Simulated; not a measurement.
Born–Oppenheimer molecular dynamics of a periodic cell of 39 atoms, Cs₈Tl₄Bi₄F₂₃ (host Cs2TlBiF6, host structure Fm-3m, one F atom removed), cell charge +1. It goes on from the last frame of an earlier run, with new velocities.

Method: DFT PBE-D3(BJ), scalar-relativistic, plane waves, PAW. Settings: cutoff 250 eV, k mesh 1x1x1, fermi-dirac smearing 0.05 eV, no spin polarisation.

```yaml
ensemble: NVT, Langevin thermostat
time_step: 3 fs
steps_asked: 200
set_temperature: 1440 K
friction: 0.02 /fs
seed: 331584
```

Frames 15 fs apart, positions in Å, forces in eV/Å.

Velocities at 60.0 fs (Å/ps):

```
Cs -1.80 4.81 -1.01
Cs 2.23 -3.60 2.96
Tl -1.68 3.27 -0.71
Bi -2.28 1.49 0.82
F 0.83 1.30 9.84
F -2.66 -6.19 -11.07
F -16.00 -1.67 6.69
F 2.06 -13.19 -3.81
F -8.17 -0.27 -5.54
F 2.61 17.14 14.98
Cs -6.25 -0.88 0.46
Cs -0.80 1.90 0.04
Tl 0.13 -0.89 -1.27
Bi 3.46 -1.04 0.22
F 4.65 2.54 -5.02
F 3.98 -5.73 -2.42
F 0.48 3.47 7.84
F 6.44 3.45 4.53
F -17.35 -10.83 -5.24
F -0.48 5.68 -3.60
Cs 4.13 -7.80 -1.09
Cs -2.66 3.37 -5.81
Tl 3.11 -5.74 0.92
Bi 1.29 -0.83 1.85
F 18.31 -5.84 4.57
F -1.26 4.81 3.85
F -12.14 -8.96 -9.33
F -0.25 -5.79 0.57
F -4.02 4.30 0.51
Cs 2.65 4.70 0.35
Cs 4.23 3.32 -2.05
Tl 1.94 2.65 -1.52
Bi 0.14 0.27 0.66
F -11.47 -1.30 -16.22
F 14.02 0.88 -11.06
F 17.15 15.83 -3.59
F -7.67 6.09 0.28
F 2.36 3.43 -4.01
F -1.08 10.04 13.59
```

```xyz
39
Lattice="9.8243 0.0000 0.0000 0.0000 9.8243 0.0000 0.0000 0.0000 9.8243" Properties=species:S:1:pos:R:3:forces:R:3 time_fs=60.0 energy_less_start_eV=1.208 T=1517
Cs 2.262 2.989 2.465 0.18 -0.40 0.43
Cs 6.648 8.050 6.918 1.55 -1.66 0.10
Tl 5.193 4.401 4.740 -0.32 1.02 0.70
Bi 0.337 -0.286 -0.036 -0.32 0.91 -0.16
F 2.191 5.446 4.427 0.22 -0.59 0.35
F 4.494 2.092 4.377 0.42 -0.60 0.04
F 7.004 5.935 4.585 0.52 -0.16 0.83
F 3.961 7.469 4.504 0.05 -0.32 -0.04
F 5.050 4.386 2.102 0.32 -0.50 1.25
F 7.474 5.523 9.270 0.35 -0.04 -0.30
Cs 7.179 7.549 2.588 0.03 0.17 -0.76
Cs 2.613 2.583 7.162 -0.17 -0.25 -0.04
Tl -0.151 0.009 4.666 0.39 0.23 0.06
Bi 5.416 4.927 0.084 0.21 1.63 -1.00
F 6.335 -0.213 4.411 0.26 0.19 0.04
F 0.411 7.436 5.643 -0.45 -0.54 -0.51
F 2.258 0.866 4.708 -0.62 -0.29 0.12
F -0.293 3.031 4.624 0.16 0.49 -0.04
F 0.621 -0.514 2.160 -0.18 -0.03 -0.43
F 0.445 0.592 7.449 -0.16 -0.19 0.34
Cs 7.912 2.033 7.036 -0.28 0.31 0.24
Cs 2.249 6.992 2.102 0.31 0.65 -0.08
Tl -0.114 4.644 -0.222 -0.37 0.39 0.36
Bi 4.207 -0.242 4.843 -0.36 1.40 -1.61
F 1.160 1.754 0.454 -0.31 -0.50 -0.54
F 3.340 5.204 0.406 -0.96 -0.18 -0.71
F -0.026 7.290 -0.274 0.30 0.06 0.09
F 0.230 4.647 6.683 0.24 -0.16 1.44
F -1.303 4.941 2.522 0.77 -0.06 -0.21
Cs 2.464 7.160 7.338 0.12 -0.43 0.08
Cs 7.057 2.356 2.851 0.54 -0.40 -0.47
Tl 4.820 0.167 -0.279 0.12 0.02 0.63
Bi 0.129 5.358 4.780 -2.28 -0.20 -1.47
F 2.481 -0.762 -0.634 -0.49 0.29 0.49
F 4.877 6.960 -1.058 0.41 -0.60 0.56
F 7.838 0.359 0.277 0.42 -0.03 -0.18
F 5.209 3.285 -1.207 -0.13 -0.56 -0.35
F 5.173 0.214 7.038 -0.60 1.10 0.19
F 4.082 -0.175 2.661 0.12 -0.16 0.59
39
Lattice="9.8243 0.0000 0.0000 0.0000 9.8243 0.0000 0.0000 0.0000 9.8243" Properties=species:S:1:pos:R:3:forces:R:3 time_fs=75.0 energy_less_start_eV=1.904 T=1348
Cs 2.270 3.048 2.434 0.30 -0.27 0.59
Cs 6.718 7.996 6.948 1.23 -0.80 -0.16
Tl 5.169 4.443 4.757 -1.58 -0.16 0.66
Bi 0.313 -0.273 -0.027 -0.88 0.60 -1.34
F 2.236 5.489 4.531 -0.73 -0.62 0.06
F 4.388 2.004 4.221 0.70 -0.41 0.45
F 6.755 5.875 4.763 1.81 1.10 0.24
F 4.039 7.339 4.446 0.25 0.57 -0.03
F 4.940 4.383 2.064 0.60 -0.56 1.29
F 7.480 5.614 9.450 0.33 -0.23 -0.24
Cs 7.100 7.543 2.589 0.04 -0.11 -0.46
Cs 2.573 2.592 7.169 -0.16 -0.16 -0.10
Tl -0.135 -0.011 4.643 0.58 0.34 0.19
Bi 5.468 4.892 0.063 -0.74 2.10 -0.36
F 6.392 -0.138 4.391 0.03 0.06 0.26
F 0.420 7.294 5.607 -0.54 0.41 -0.16
F 2.201 0.917 4.861 -0.38 -0.87 -0.03
F -0.122 3.018 4.695 -0.02 0.38 -0.18
F 0.440 -0.638 2.050 -0.06 0.08 0.95
F 0.437 0.588 7.417 -0.22 -0.20 0.13
Cs 7.950 1.932 7.041 -0.33 0.45 0.18
Cs 2.174 7.054 2.046 0.43 0.20 0.19
Tl -0.066 4.561 -0.218 -0.43 0.64 0.26
Bi 4.234 -0.272 4.841 -0.26 1.35 0.68
F 1.322 1.635 0.467 -0.36 -0.55 -0.42
F 3.308 5.292 0.439 -0.14 0.00 -1.08
F -0.129 7.155 -0.348 0.58 0.31 0.15
F 0.254 4.612 6.793 0.01 0.61 -0.42
F -1.358 4.952 2.417 0.66 0.07 0.12
Cs 2.467 7.245 7.327 0.32 -0.63 0.06
Cs 7.119 2.381 2.824 0.30 -0.26 -0.30
Tl 4.833 0.215 -0.288 -0.13 0.03 0.20
Bi 0.133 5.356 4.768 -0.95 -1.80 0.22
F 2.314 -0.703 -0.707 1.14 0.13 0.39
F 5.111 6.884 -1.196 -0.42 -0.74 0.81
F 8.053 0.552 0.240 -0.41 0.28 -0.02
F 5.088 3.306 -1.206 -0.10 -1.08 -0.68
F 5.194 0.342 7.056 -0.19 0.45 0.32
F 4.133 -0.085 2.856 -0.30 -0.69 -2.40
39
Lattice="9.8243 0.0000 0.0000 0.0000 9.8243 0.0000 0.0000 0.0000 9.8243" Properties=species:S:1:pos:R:3:forces:R:3 time_fs=90.0 energy_less_start_eV=2.159 T=1255
Cs 2.304 3.059 2.401 0.32 -0.21 0.56
Cs 6.828 7.932 6.946 0.86 -0.21 -0.06
Tl 5.123 4.478 4.808 -1.11 -0.05 0.56
Bi 0.298 -0.264 -0.035 -0.86 0.31 -1.19
F 2.232 5.570 4.584 -0.55 -0.45 0.03
F 4.366 2.000 4.073 0.53 -0.31 0.63
F 6.663 6.037 4.890 1.42 0.53 0.09
F 4.177 7.322 4.458 0.15 0.43 -0.03
F 4.902 4.352 2.225 0.68 0.06 -0.16
F 7.390 5.619 9.581 1.26 -0.04 -0.36
Cs 7.032 7.523 2.554 -0.04 0.04 -0.36
Cs 2.546 2.583 7.155 -0.22 -0.17 -0.13
Tl -0.102 -0.041 4.636 0.54 0.41 0.19
Bi 5.488 4.847 0.041 -2.15 0.16 -0.19
F 6.402 -0.036 4.397 0.06 -0.07 0.16
F 0.282 7.283 5.634 -0.30 0.32 0.02
F 2.160 0.836 4.996 -0.10 -0.87 -0.23
F 0.126 3.041 4.700 -0.27 0.59 -0.31
F 0.355 -0.674 2.057 -0.15 0.20 0.86
F 0.472 0.484 7.435 -0.40 -0.11 0.08
Cs 7.941 1.844 7.040 -0.35 0.50 0.14
Cs 2.122 7.126 2.034 0.47 0.10 0.28
Tl -0.025 4.488 -0.216 -0.50 0.85 0.22
Bi 4.280 -0.309 4.827 -0.23 1.80 0.37
F 1.452 1.532 0.456 -0.70 0.01 -0.10
F 3.336 5.505 0.424 0.46 -0.33 -0.85
F -0.113 7.066 -0.410 0.58 0.28 0.06
F 0.222 4.657 6.809 -0.06 0.72 -0.89
F -1.443 5.142 2.148 0.79 -0.47 0.63
Cs 2.481 7.307 7.333 0.14 -0.42 0.17
Cs 7.160 2.439 2.833 0.16 -0.21 -0.25
Tl 4.826 0.270 -0.305 -0.12 0.20 0.11
Bi 0.148 5.371 4.737 -0.77 -1.96 0.82
F 2.298 -0.546 -0.647 1.83 -0.75 -0.19
F 5.325 6.737 -1.160 -1.01 -0.63 0.57
F 8.132 0.669 0.212 -0.59 0.53 0.01
F 4.973 3.182 -1.352 0.47 0.28 0.41
F 5.135 0.523 7.064 0.03 -0.18 0.15
F 4.086 -0.127 2.827 -0.28 -0.89 -1.83
39
Lattice="9.8243 0.0000 0.0000 0.0000 9.8243 0.0000 0.0000 0.0000 9.8243" Properties=species:S:1:pos:R:3:forces:R:3 time_fs=105.0 energy_less_start_eV=2.621 T=1315
Cs 2.343 3.068 2.403 0.27 -0.21 0.48
Cs 6.918 7.893 6.952 0.67 -0.11 0.10
Tl 5.076 4.519 4.832 -0.39 0.36 0.49
Bi 0.301 -0.283 -0.061 0.33 0.14 -0.23
F 2.163 5.520 4.720 1.95 -0.03 -0.09
F 4.381 1.994 3.897 0.34 -0.32 0.57
F 6.761 6.229 4.926 0.59 -0.44 0.09
F 4.295 7.375 4.544 -0.10 -0.45 -0.03
F 4.945 4.392 2.418 0.40 0.36 -0.84
F 7.423 5.628 9.723 0.12 -0.64 -0.73
Cs 6.966 7.455 2.520 -0.05 0.32 -0.34
Cs 2.523 2.557 7.146 -0.42 -0.15 -0.27
Tl -0.114 -0.027 4.614 0.47 0.11 0.16
Bi 5.452 4.816 0.011 -0.92 -0.43 0.39
F 6.393 0.139 4.412 0.29 -0.27 0.17
F 0.142 7.213 5.722 -0.07 1.16 -0.04
F 2.143 0.739 5.079 0.15 -0.70 -0.32
F 0.384 3.126 4.657 -0.29 0.26 -0.31
F 0.273 -0.706 2.236 -0.19 0.29 -0.58
F 0.553 0.272 7.401 -0.58 -0.10 0.79
Cs 7.946 1.762 7.021 -0.34 0.47 0.16
Cs 2.103 7.201 2.016 0.48 0.07 0.45
Tl 0.020 4.454 -0.205 -0.72 1.00 0.30
Bi 4.318 -0.321 4.805 -0.70 2.55 -1.15
F 1.413 1.535 0.474 -0.79 -0.08 -0.28
F 3.392 5.688 0.375 0.71 -0.86 -0.60
F -0.022 7.069 -0.378 0.51 0.38 -0.03
F 0.251 4.822 6.606 -0.11 -0.78 2.42
F -1.510 5.247 2.066 1.10 -0.93 0.92
Cs 2.510 7.335 7.334 -0.07 -0.32 0.10
Cs 7.176 2.515 2.862 0.13 -0.20 -0.30
Tl 4.843 0.317 -0.336 -0.10 0.22 0.20
Bi 0.180 5.375 4.701 -2.83 -0.86 -1.95
F 2.454 -0.538 -0.571 0.47 -0.57 0.11
F 5.458 6.607 -1.034 -1.11 0.57 -0.58
F 8.159 0.691 0.175 -0.28 0.38 -0.20
F 4.867 3.134 -1.521 0.80 0.86 0.91
F 4.933 0.672 7.036 0.20 -0.51 -0.02
F 3.937 -0.317 2.700 0.08 -0.56 0.10
39
Lattice="9.8243 0.0000 0.0000 0.0000 9.8243 0.0000 0.0000 0.0000 9.8243" Properties=species:S:1:pos:R:3:forces:R:3 time_fs=120.0 energy_less_start_eV=2.556 T=1497
Cs 2.387 3.048 2.421 0.17 -0.26 0.31
Cs 6.951 7.904 6.925 0.58 -0.05 0.31
Tl 5.020 4.549 4.842 -0.17 0.51 0.53
Bi 0.340 -0.313 -0.071 -0.09 0.23 -0.26
F 2.255 5.378 4.707 0.51 0.31 -0.20
F 4.427 1.823 3.725 0.18 -0.13 0.57
F 6.885 6.412 4.879 0.42 -1.02 0.19
F 4.368 7.343 4.688 -0.14 -0.03 0.10
F 4.946 4.504 2.517 0.19 0.24 -0.80
F 7.402 5.586 9.761 0.02 -0.76 -0.57
Cs 6.957 7.343 2.499 -0.05 0.64 -0.66
Cs 2.506 2.522 7.149 -0.60 -0.04 -0.26
Tl -0.102 0.012 4.593 0.21 -0.19 0.04
Bi 5.376 4.802 0.003 0.29 -0.51 0.09
F 6.453 0.262 4.510 0.33 -0.40 0.20
F -0.004 7.154 5.793 0.19 1.26 -0.35
F 2.138 0.667 4.990 0.39 -0.45 -0.13
F 0.547 3.284 4.750 -0.45 -1.06 -0.59
F 0.133 -0.765 2.385 -0.10 0.15 -0.59
F 0.560 0.095 7.507 -0.49 0.01 0.94
Cs 7.928 1.685 6.981 -0.37 0.53 0.32
Cs 2.103 7.273 1.992 0.39 -0.36 0.43
Tl 0.011 4.405 -0.200 -0.77 1.00 0.23
Bi 4.353 -0.284 4.781 -0.70 1.82 -1.56
F 1.329 1.583 0.389 -0.48 -0.04 -0.30
F 3.485 5.759 0.293 -0.19 -0.52 -0.20
F 0.085 7.060 -0.274 0.42 0.47 -0.09
F 0.323 4.899 6.629 -0.17 -0.67 1.57
F -1.464 5.139 2.094 1.17 -0.93 0.95
Cs 2.526 7.340 7.337 -0.19 -0.42 -0.08
Cs 7.186 2.604 2.859 0.12 -0.31 -0.32
Tl 4.859 0.379 -0.369 0.01 0.15 0.32
Bi 0.184 5.367 4.649 -1.09 0.29 -0.37
F 2.629 -0.584 -0.488 -0.36 -0.24 0.22
F 5.529 6.528 -1.105 -1.03 0.68 -0.82
F 8.070 0.601 0.136 0.45 0.03 -0.39
F 4.823 3.284 -1.616 0.75 0.74 0.83
F 4.718 0.754 7.047 0.33 -0.52 -0.16
F 3.817 -0.551 2.677 0.35 -0.14 0.53
```

Of the whole run (600 fs, mean temperature of the second half 1361 K): A run of 0.6 ps of so small a system gives no equilibrium averages. The plane-wave cutoff is below what these datasets need, so energies and pressures aren't converged. Limits of this set-up: coarse k mesh, charged cell in a uniform background, uncorrected.

The run took 4.8 min on 4 threads of Intel(R) Xeon(R) Platinum 8488C (Sapphire Rapids) (shared host), peak memory 0.82 GiB.
